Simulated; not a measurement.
# C₄H₉LiO: a spread of methods and bases

Aim: run C₄H₉LiO under a spread of inputs, and see what each costs and gives.

Computed with an electronic-structure code, Gaussian basis. Level: the settings change from run to run.

**1. The relaxed structure**

An earlier PBE0-D4 in a triple-zeta def2 set relaxation fixed the geometry.

SMILES `[Li][O]C(C)(C)C`, 15 atoms, charge 0, spin multiplicity 1.

Atoms are counted from 1 here; the program's logs count them from 0.

Bond lengths: Li1–O2 1.582 Å, O2–C3 1.374 Å, C3–C4 1.532 Å, C3–C5 1.532 Å, C3–C6 1.532 Å, C4–H7 1.093 Å, C4–H8 1.094 Å, C4–H9 1.093 Å, C5–H10 1.093 Å, C5–H11 1.093 Å, C5–H12 1.094 Å, C6–H13 1.093 Å, C6–H14 1.094 Å, C6–H15 1.093 Å. Angles: Li1–O2–C3 180.0°, O2–C3–C4 109.8°, O2–C3–C5 109.8°, O2–C3–C6 109.8°, C4–C3–C5 109.2°, C4–C3–C6 109.1°, C5–C3–C6 109.2°, C3–C4–H7 109.7°, C3–C4–H8 112.3°, C3–C4–H9 109.7°, H7–C4–H8 108.5°, H7–C4–H9 108.2°, H8–C4–H9 108.5°, C3–C5–H10 109.7°, C3–C5–H11 109.7°, C3–C5–H12 112.3°, H10–C5–H11 108.2°, H10–C5–H12 108.5° and more.

**2. LC-wPBE/aug-pcseg-2**

Set apart from the defaults: multiplicity 3.

in.yaml reads:

```yaml
crystal:
  periodic: [false, false, false]
  atoms:
    - {symbol: Li, position_ang: [1.917414, -1.559223, 1.960733]}
    - {symbol: O, position_ang: [0.954982, -0.778211, 0.978267]}
    - {symbol: C, position_ang: [0.118535, -0.100465, 0.124375]}
    - {symbol: C, position_ang: [-1.308426, -0.639903, 0.259823]}
    - {symbol: C, position_ang: [0.590952, -0.286483, -1.320581]}
    - {symbol: C, position_ang: [0.125958, 1.392232, 0.467173]}
    - {symbol: H, position_ang: [-1.652313, -0.515868, 1.290254]}
    - {symbol: H, position_ang: [-2.010986, -0.127209, -0.404344]}
    - {symbol: H, position_ang: [-1.322487, -1.706970, 0.021900]}
    - {symbol: H, position_ang: [1.611849, 0.090639, -1.425704]}
    - {symbol: H, position_ang: [0.592958, -1.350310, -1.573046]}
    - {symbol: H, position_ang: [-0.048074, 0.238674, -2.037101]}
    - {symbol: H, position_ang: [1.142439, 1.785313, 0.379090]}
    - {symbol: H, position_ang: [-0.528285, 1.972462, -0.190742]}
    - {symbol: H, position_ang: [-0.206218, 1.534521, 1.499102]}
basis:
  gaussian: {orbitals: aug-pcseg-2}
magnetization: {spin_polarized: true, initial_magnetization: 2}
hamiltonian: {xc: {name: LC-wPBE}}
```

Launch:

```bash
$ dft run in.yaml --threads 4 --pin off --events-out ev --progress --plain --max-ram 10444MiB
```

The log of the run:

```text
Functional definition: LC-wPBE
  name "LC-wPBE"
  cite "Vydrov & Scuseria, J. Chem. Phys. 125, 234109 (2006) doi:10.1063/1.2409292"
  cite "Heyd & Scuseria, J. Chem. Phys. 120, 7274 (2004) doi:10.1063/1.1668634"
  cite "Ernzerhof & Perdew, J. Chem. Phys. 109, 3313 (1998) doi:10.1063/1.476928"
  cite "Perdew, Burke & Ernzerhof, Phys. Rev. Lett. 77, 3865 (1996) doi:10.1103/PhysRevLett.77.3865"
  parent pbe
  parameter omega = 0.4/bohr
  exchange = pbe_x_sr(omega) + exact_x_lr(omega)
  correlation = pbe_c
1724 factors; their error is unknown
1097 factors; integrals over basis functions are off by at most 3.5e-5 eV
mean field evaluation 1: about -6533.5128 eV, gradient 4.1e1 eV
mean field evaluation 2: about -6537.5109 eV, gradient 3.4e1 eV
mean field evaluation 4: about -6542.0291 eV, gradient 4.0e0 eV
mean field evaluation 8: about -6542.3173 eV, gradient 3.7e-1 eV
mean field evaluation 16: about -6542.2445 eV, gradient 1.2e-3 eV
mean field evaluation 32: about -6542.2444 eV, gradient 1.1e-2 eV
mean field evaluation 64: about -6542.2444 eV, gradient 3.4e-3 eV
mean field evaluation 96: about -6542.2446 eV, gradient 1.9e-3 eV
mean field -6542.24456986 eV, -240.4230534496 hartree, gradient 1.4e-6 eV, S^2 2.004002; 10 other end points of the search recorded, 0 dependent functions left out
reference -6542.24456987 eV, -240.4230534502 hartree; 23, 21 occupied and 438, 440 virtual orbitals, 1724 factors
Total energy: -6542.24456987 eV, -240.4230534502 hartree
```

Run time: 5 min. Hardware: 4 threads of AMD EPYC 7B13, shared host; peak memory 3.8 GiB.

⟨S²⟩ 2.004.

**3. wB97/aug-pcseg-2**

This run has density fitting with def2-universal-jkfit, the search for lower states set to light.

in.yaml: that of step 2 with these lines changed.

```diff
@@ -19,4 +19,5 @@
 basis:
-  gaussian: {orbitals: aug-pcseg-2}
-magnetization: {spin_polarized: true, initial_magnetization: 2}
-hamiltonian: {xc: {name: LC-wPBE}}
+  gaussian: {orbitals: aug-pcseg-2, fitting: {mean_field: def2-universal-jkfit}}
+hamiltonian: {xc: {name: wB97}}
+scf: {lower_state_search: light}
+output: {forces: true}
```

Launched as before.

The log of the run:

```text
Functional definition: wB97
  name "wB97"
  cite "Chai & Head-Gordon, J. Chem. Phys. 128, 084106 (2008) doi:10.1063/1.2834918"
  cite "Becke, J. Chem. Phys. 107, 8554 (1997) doi:10.1063/1.475007"
  parameter omega = 0.4/bohr
  parameter cx1 = 1.13116
  parameter cx2 = -2.74915
  parameter cx3 = 12.0900
  parameter cx4 = -5.71642
  parameter css1 = -2.55352
  parameter css2 = 11.8926
  parameter css3 = -26.9452
  parameter css4 = 17.0927
  parameter cos1 = 3.99051
  parameter cos2 = -17.0066
  parameter cos3 = 1.07292
  parameter cos4 = 8.88211
  # The coefficients of nought are those of the uniform gas.
  exchange = spin_sum(e_x_unif_sr(omega)*poly(b97_u_x, 1, cx1, cx2, cx3, cx4)) + exact_x_lr(omega)
  correlation = spin_sum(e_c_pw_same_spin*poly(b97_u_same, 1, css1, css2, css3, css4))
      + integral(e_c_pw_opposite_spin*poly(b97_u_opposite, 1, cos1, cos2, cos3, cos4))
590 factors; integrals over basis functions are off by at most 1.0e0 eV
590 factors; integrals over basis functions are off by at most 9.9e-2 eV
mean field evaluation 1: about -6538.4143 eV, gradient 7.1e1 eV
mean field evaluation 2: about -6535.2353 eV, gradient 8.6e1 eV
mean field evaluation 4: about -6549.0356 eV, gradient 3.1e0 eV
mean field evaluation 8: about -6549.0606 eV, gradient 3.2e-2 eV
mean field evaluation 16: about -6549.0606 eV, gradient 4.2e-5 eV
mean field -6549.06062979 eV, -240.6735390322 hartree, gradient 4.2e-5 eV, S^2 0.000000; 0 other end points of the search recorded, 0 dependent functions left out
the calculation of the forces begins
reference -6549.06060805 eV, -240.6735382333 hartree; 22, 22 occupied and 439, 439 virtual orbitals, 590 factors
Total energy: -6549.06060805 eV, -240.6735382333 hartree
Atom 0 at     1.917414    -1.559223     1.960733 Å, force     0.169084    -0.136875     0.172571 eV/Å
Atom 1 at     0.954982    -0.778211     0.978267 Å, force     0.065584    -0.052765     0.066735 eV/Å
Atom 2 at     0.118535    -0.100465     0.124375 Å, force    -0.204449     0.168143    -0.210869 eV/Å
Atom 3 at    -1.308426    -0.639903     0.259823 Å, force    -0.102909    -0.049371     0.019550 eV/Å
Atom 4 at     0.590952    -0.286483    -1.320581 Å, force     0.046288    -0.022030    -0.105177 eV/Å
Atom 5 at     0.125958     1.392232     0.467173 Å, force     0.009567     0.110709     0.036234 eV/Å
Atom 6 at    -1.652313    -0.515868     1.290254 Å, force     0.003733    -0.002193    -0.009791 eV/Å
Atom 7 at    -2.010986    -0.127209    -0.404344 Å, force     0.021328     0.000784     0.004841 eV/Å
Atom 8 at    -1.322487    -1.706970     0.021900 Å, force     0.000476     0.010238     0.003303 eV/Å
Atom 9 at     1.611849     0.090639    -1.425704 Å, force    -0.010566    -0.004563     0.003324 eV/Å
Atom 10 at     0.592958    -1.350310    -1.573046 Å, force     0.001071     0.010485     0.003594 eV/Å
Atom 11 at    -0.048074     0.238674    -2.037101 Å, force     0.000624    -0.003104     0.021329 eV/Å
Atom 12 at     1.142439     1.785313     0.379090 Å, force    -0.010100    -0.006430     0.001513 eV/Å
Atom 13 at    -0.528285     1.972462    -0.190742 Å, force     0.005561    -0.020772     0.002652 eV/Å
Atom 14 at    -0.206218     1.534521     1.499102 Å, force     0.004709    -0.002256    -0.009809 eV/Å
Dipole moment:     0.694076    -0.563188     0.708496 e Å
```

It took 14 s on 4 threads of AMD EPYC 7B13, shared host; peak memory 1.6 GiB.

Largest force 0.338 eV/Å, dipole 5.48 D.

**4. B3LYP/pcseg-2**

Set apart from the defaults: unrestricted orbitals, high accuracy, the search for lower states set to light.

in.yaml: that of step 3 with these lines changed.

```diff
@@ -19,4 +19,6 @@
 basis:
-  gaussian: {orbitals: aug-pcseg-2, fitting: {mean_field: def2-universal-jkfit}}
-hamiltonian: {xc: {name: wB97}}
+  gaussian: {orbitals: pcseg-2}
+magnetization: {spin_polarized: true, initial_magnetization: 0}
+hamiltonian: {xc: {name: B3LYP}}
+accuracy: high
 scf: {lower_state_search: light}
```

Same command.

The log of the run:

```text
Functional definition: B3LYP
  name "B3LYP"
  cite "Stephens, Devlin, Chabalowski & Frisch, J. Phys. Chem. 98, 11623 (1994) doi:10.1021/j100096a001"
  cite "Becke, Phys. Rev. A 38, 3098 (1988) doi:10.1103/PhysRevA.38.3098"
  cite "Lee, Yang & Parr, Phys. Rev. B 37, 785 (1988) doi:10.1103/PhysRevB.37.785"
  cite "Vosko, Wilk & Nusair, Can. J. Phys. 58, 1200 (1980) doi:10.1139/p80-159"
  parameter a0 = 0.2
  parameter ax = 0.72
  parameter ac = 0.81
  exchange = (1 - a0 - ax)*slater_x + ax*b88_x + a0*exact_x
  correlation = (1 - ac)*vwn_rpa_c + ac*lyp_c
5577 factors; integrals over basis functions are off by at most 5.3e-9 eV
mean field evaluation 1: about -6530.3362 eV, gradient 6.8e1 eV
mean field evaluation 2: about -6393.7225 eV, gradient 1.5e2 eV
mean field evaluation 4: about -6550.0956 eV, gradient 8.7e0 eV
mean field evaluation 8: about -6550.6091 eV, gradient 2.2e-1 eV
mean field evaluation 16: about -6550.7976 eV, gradient 8.6e-5 eV
mean field -6550.79763869 eV, -240.7373729319 hartree, gradient 1.3e-8 eV, S^2 0.000000; 0 other end points of the search recorded, 0 dependent functions left out
the calculation of the forces begins
reference -6550.79768926 eV, -240.7373747903 hartree; 22, 22 occupied and 269, 269 virtual orbitals, 5577 factors
Total energy: -6550.79768926 eV, -240.7373747903 hartree
Atom 0 at     1.917414    -1.559223     1.960733 Å, force     0.054580    -0.044006     0.055731 eV/Å
Atom 1 at     0.954982    -0.778211     0.978267 Å, force     0.211126    -0.170884     0.215353 eV/Å
Atom 2 at     0.118535    -0.100465     0.124375 Å, force    -0.108315     0.090493    -0.113002 eV/Å
Atom 3 at    -1.308426    -0.639903     0.259823 Å, force    -0.270089    -0.118526     0.041023 eV/Å
Atom 4 at     0.590952    -0.286483    -1.320581 Å, force     0.108145    -0.048625    -0.274181 eV/Å
Atom 5 at     0.125958     1.392232     0.467173 Å, force     0.015350     0.286515     0.082755 eV/Å
Atom 6 at    -1.652313    -0.515868     1.290254 Å, force    -0.006533    -0.019322    -0.060613 eV/Å
Atom 7 at    -2.010986    -0.127209    -0.404344 Å, force     0.023727    -0.037874     0.041768 eV/Å
Atom 8 at    -1.322487    -1.706970     0.021900 Å, force    -0.026926     0.054994     0.018383 eV/Å
Atom 9 at     1.611849     0.090639    -1.425704 Å, force    -0.054186    -0.027851    -0.019873 eV/Å
Atom 10 at     0.592958    -1.350310    -1.573046 Å, force     0.010415     0.062017    -0.011836 eV/Å
Atom 11 at    -0.048074     0.238674    -2.037101 Å, force     0.044181    -0.034143     0.024029 eV/Å
Atom 12 at     1.142439     1.785313     0.379090 Å, force    -0.062714     0.002765     0.012905 eV/Å
Atom 13 at    -0.528285     1.972462    -0.190742 Å, force     0.039036    -0.015419     0.044115 eV/Å
Atom 14 at    -0.206218     1.534521     1.499102 Å, force     0.022203     0.019867    -0.056557 eV/Å
Dipole moment:     0.681218    -0.552742     0.695374 e Å
```

Wall time 35 s (4 threads of AMD EPYC 7B13, shared host); peak memory 3.4 GiB.

Largest force 0.347 eV/Å, dipole 5.38 D, ⟨S²⟩ 0.000.

**5. wPBEh/def2-TZVP**

Options: the search for lower states set to full.

in.yaml: that of step 4 with these lines changed.

```diff
@@ -19,7 +19,5 @@
 basis:
-  gaussian: {orbitals: pcseg-2}
-magnetization: {spin_polarized: true, initial_magnetization: 0}
-hamiltonian: {xc: {name: B3LYP}}
-accuracy: high
-scf: {lower_state_search: light}
+  gaussian: {orbitals: def2-TZVP}
+hamiltonian: {xc: {name: wPBEh}}
+scf: {lower_state_search: full}
 output: {forces: true}
```

Launched as before.

The log of the run:

```text
Functional definition: wPBEh
  name "wPBEh"
  cite "Heyd, Scuseria & Ernzerhof, J. Chem. Phys. 118, 8207 (2003) doi:10.1063/1.1564060"
  cite "Krukau, Vydrov, Izmaylov & Scuseria, J. Chem. Phys. 125, 224106 (2006) doi:10.1063/1.2404663"
  cite "Heyd & Scuseria, J. Chem. Phys. 120, 7274 (2004) doi:10.1063/1.1668634"
  cite "Ernzerhof & Perdew, J. Chem. Phys. 109, 3313 (1998) doi:10.1063/1.476928"
  cite "Perdew, Burke & Ernzerhof, Phys. Rev. Lett. 77, 3865 (1996) doi:10.1103/PhysRevLett.77.3865"
  parent pbe
  parameter a = 0.25
  parameter omega = 0.11/bohr
  exchange = wpbe_x - a*pbe_x_sr(omega) + a*exact_x_sr(omega)
  correlation = pbe_c
1396 factors; their error is unknown
121 factors; integrals over basis functions are off by at most 1.8e-6 eV
mean field evaluation 1: about -6525.2275 eV, gradient 8.9e1 eV
mean field evaluation 2: about -6410.1580 eV, gradient 2.0e2 eV
mean field evaluation 4: about -6542.2790 eV, gradient 1.2e1 eV
mean field evaluation 8: about -6542.7367 eV, gradient 2.4e-1 eV
mean field evaluation 16: about -6542.7244 eV, gradient 8.9e-3 eV
mean field evaluation 32: about -6515.9338 eV, gradient 7.1e1 eV
mean field -6542.72437960 eV, -240.4406861324 hartree, gradient 2.6e-5 eV, S^2 0.000000; 0 other end points of the search recorded, 0 dependent functions left out
the calculation of the forces begins
reference -6542.72443381 eV, -240.4406881247 hartree; 22, 22 occupied and 201, 201 virtual orbitals, 1396 factors
Total energy: -6542.72443381 eV, -240.4406881247 hartree
Atom 0 at     1.917414    -1.559223     1.960733 Å, force     0.005314    -0.004072     0.005455 eV/Å
Atom 1 at     0.954982    -0.778211     0.978267 Å, force     0.011161    -0.008966     0.011309 eV/Å
Atom 2 at     0.118535    -0.100465     0.124375 Å, force    -0.002443     0.004406    -0.004665 eV/Å
Atom 3 at    -1.308426    -0.639903     0.259823 Å, force    -0.017344    -0.008325     0.003274 eV/Å
Atom 4 at     0.590952    -0.286483    -1.320581 Å, force     0.008330    -0.004077    -0.018187 eV/Å
Atom 5 at     0.125958     1.392232     0.467173 Å, force     0.001941     0.019133     0.006562 eV/Å
Atom 6 at    -1.652313    -0.515868     1.290254 Å, force    -0.003121    -0.003156    -0.005737 eV/Å
Atom 7 at    -2.010986    -0.127209    -0.404344 Å, force    -0.000661    -0.005064     0.004613 eV/Å
Atom 8 at    -1.322487    -1.706970     0.021900 Å, force    -0.005064     0.004523     0.002300 eV/Å
Atom 9 at     1.611849     0.090639    -1.425704 Å, force    -0.005388    -0.003305    -0.002951 eV/Å
Atom 10 at     0.592958    -1.350310    -1.573046 Å, force     0.002324     0.005946    -0.003301 eV/Å
Atom 11 at    -0.048074     0.238674    -2.037101 Å, force     0.005050    -0.003783    -0.000650 eV/Å
Atom 12 at     1.142439     1.785313     0.379090 Å, force    -0.006642     0.001034     0.001847 eV/Å
Atom 13 at    -0.528285     1.972462    -0.190742 Å, force     0.003645     0.001433     0.005057 eV/Å
Atom 14 at    -0.206218     1.534521     1.499102 Å, force     0.002898     0.004270    -0.004924 eV/Å
Dipole moment:     0.695026    -0.563940     0.709473 e Å
```

It took 4.2 s on 4 threads of AMD EPYC 7B13, shared host; peak memory 0.81 GiB.

Largest force 0.020 eV/Å, dipole 5.49 D.

**6. RPA/pcseg-2**

This run has coordinates scaled by 0.96, high accuracy.

in.yaml reads:

```yaml
crystal:
  periodic: [false, false, false]
  atoms:
    - {symbol: Li, position_ang: [1.840718, -1.496854, 1.882304]}
    - {symbol: O, position_ang: [0.916782, -0.747083, 0.939137]}
    - {symbol: C, position_ang: [0.113793, -0.096447, 0.119400]}
    - {symbol: C, position_ang: [-1.256089, -0.614307, 0.249430]}
    - {symbol: C, position_ang: [0.567314, -0.275024, -1.267758]}
    - {symbol: C, position_ang: [0.120920, 1.336543, 0.448486]}
    - {symbol: H, position_ang: [-1.586220, -0.495233, 1.238644]}
    - {symbol: H, position_ang: [-1.930546, -0.122120, -0.388170]}
    - {symbol: H, position_ang: [-1.269588, -1.638691, 0.021024]}
    - {symbol: H, position_ang: [1.547375, 0.087014, -1.368676]}
    - {symbol: H, position_ang: [0.569240, -1.296297, -1.510125]}
    - {symbol: H, position_ang: [-0.046151, 0.229127, -1.955617]}
    - {symbol: H, position_ang: [1.096741, 1.713900, 0.363926]}
    - {symbol: H, position_ang: [-0.507153, 1.893564, -0.183112]}
    - {symbol: H, position_ang: [-0.197970, 1.473140, 1.439138]}
basis:
  gaussian: {orbitals: pcseg-2}
hamiltonian: {xc: {name: r2SCAN}}
correlation: {method: rpa}
accuracy: high
```

Launched as before.

The log of the run:

```text
Functional definition: r2SCAN
  name "r2SCAN"
  cite "Furness, Kaplan, Ning, Perdew & Sun, J. Phys. Chem. Lett. 11, 8208 (2020) doi:10.1021/acs.jpclett.0c02405"
  cite "Furness, Kaplan, Ning, Perdew & Sun, J. Phys. Chem. Lett. 11, 9248 (2020) doi:10.1021/acs.jpclett.0c03077"
  parent r2scan
  parameter k0 = 0.174
  parameter k1 = 0.065
  parameter a1 = 4.9479
  exchange = r2scan_x(k0 = k0, k1 = k1, a1 = a1)
  correlation = r2scan_c
5558 factors; integrals over basis functions are off by at most 4.6e-9 eV
mean field evaluation 1: about -6521.7781 eV, gradient 1.0e2 eV
mean field evaluation 2: about -6521.7774 eV, gradient 1.0e2 eV
mean field evaluation 4: about -6537.7895 eV, gradient 6.3e1 eV
mean field evaluation 8: about -6545.6812 eV, gradient 4.0e-1 eV
mean field evaluation 16: about -6545.6783 eV, gradient 3.6e-4 eV
mean field evaluation 32: about -6497.6350 eV, gradient 6.7e1 eV
mean field -6545.67830460 eV, -240.5492408739 hartree, gradient 2.3e-8 eV, S^2 0.000000; 1 other end points of the search recorded, 0 dependent functions left out
5 core orbitals not correlated: weight in the atoms' cores, before any rotation towards them, 1.000 or more for the frozen orbitals, at most 0.000 for the correlated occupied ones
reference -6505.75198662 eV, -239.0819757511 hartree; 17, 17 occupied and 269, 269 virtual orbitals, 5558 factors
Total energy: -6546.91405769 eV, -240.5946539624 hartree
```

It took 48 s on 4 threads of AMD EPYC 7B13, shared host; peak memory 3.6 GiB.

**7. SVWN5/x2c-TZVPPall**

Options: atoms shaken by 0.15 Å.

in.yaml reads:

```yaml
crystal:
  periodic: [false, false, false]
  atoms:
    - {symbol: Li, position_ang: [1.833068, -1.594327, 1.906686]}
    - {symbol: O, position_ang: [0.854386, -0.873842, 0.680877]}
    - {symbol: C, position_ang: [-0.061925, -0.055596, 0.261923]}
    - {symbol: C, position_ang: [-1.186230, -0.633815, 0.325017]}
    - {symbol: C, position_ang: [0.269332, -0.392835, -1.271199]}
    - {symbol: C, position_ang: [0.081866, 1.302886, 0.486170]}
    - {symbol: H, position_ang: [-1.646044, -0.686358, 1.288957]}
    - {symbol: H, position_ang: [-1.904711, -0.060915, -0.200718]}
    - {symbol: H, position_ang: [-1.312963, -1.599923, 0.081066]}
    - {symbol: H, position_ang: [1.453832, 0.119421, -1.450836]}
    - {symbol: H, position_ang: [0.606284, -1.561098, -1.333787]}
    - {symbol: H, position_ang: [0.223393, 0.160347, -2.188635]}
    - {symbol: H, position_ang: [1.370558, 1.693975, 0.283025]}
    - {symbol: H, position_ang: [-0.627579, 1.796079, -0.266611]}
    - {symbol: H, position_ang: [-0.163485, 1.414512, 1.733231]}
basis:
  gaussian: {orbitals: x2c-TZVPPall}
hamiltonian: {xc: {name: SVWN5}}
```

Same command.

The log of the run:

```text
Functional definition: SVWN5
  name "SVWN5"
  cite "Dirac, Proc. Camb. Phil. Soc. 26, 376 (1930) doi:10.1017/S0305004100016108"
  cite "Slater, Phys. Rev. 81, 385 (1951) doi:10.1103/PhysRev.81.385"
  cite "Vosko, Wilk & Nusair, Can. J. Phys. 58, 1200 (1980) doi:10.1139/p80-159"
  exchange = slater_x
  correlation = vwn5_c
1547 factors; their error is unknown
mean field evaluation 1: about -6456.0866 eV, gradient 1.2e2 eV
mean field evaluation 2: about -6045.4192 eV, gradient 3.6e2 eV
mean field evaluation 4: about -6480.1063 eV, gradient 6.9e1 eV
mean field evaluation 8: about -6488.6067 eV, gradient 5.7e-1 eV
mean field evaluation 16: about -6488.5793 eV, gradient 2.3e-3 eV
mean field -6488.57926303 eV, -238.4508897995 hartree, gradient 7.1e-5 eV, S^2 0.000000; 0 other end points of the search recorded, 0 dependent functions left out
reference -6488.57931422 eV, -238.4508916807 hartree; 22, 22 occupied and 278, 278 virtual orbitals, 1547 factors
Total energy: -6488.57931422 eV, -238.4508916807 hartree
Relativity: scalar
```

It took 1.8 s on 4 threads of AMD EPYC 7B13, shared host; peak memory 0.43 GiB.

(Continued in part 2 of 2.)
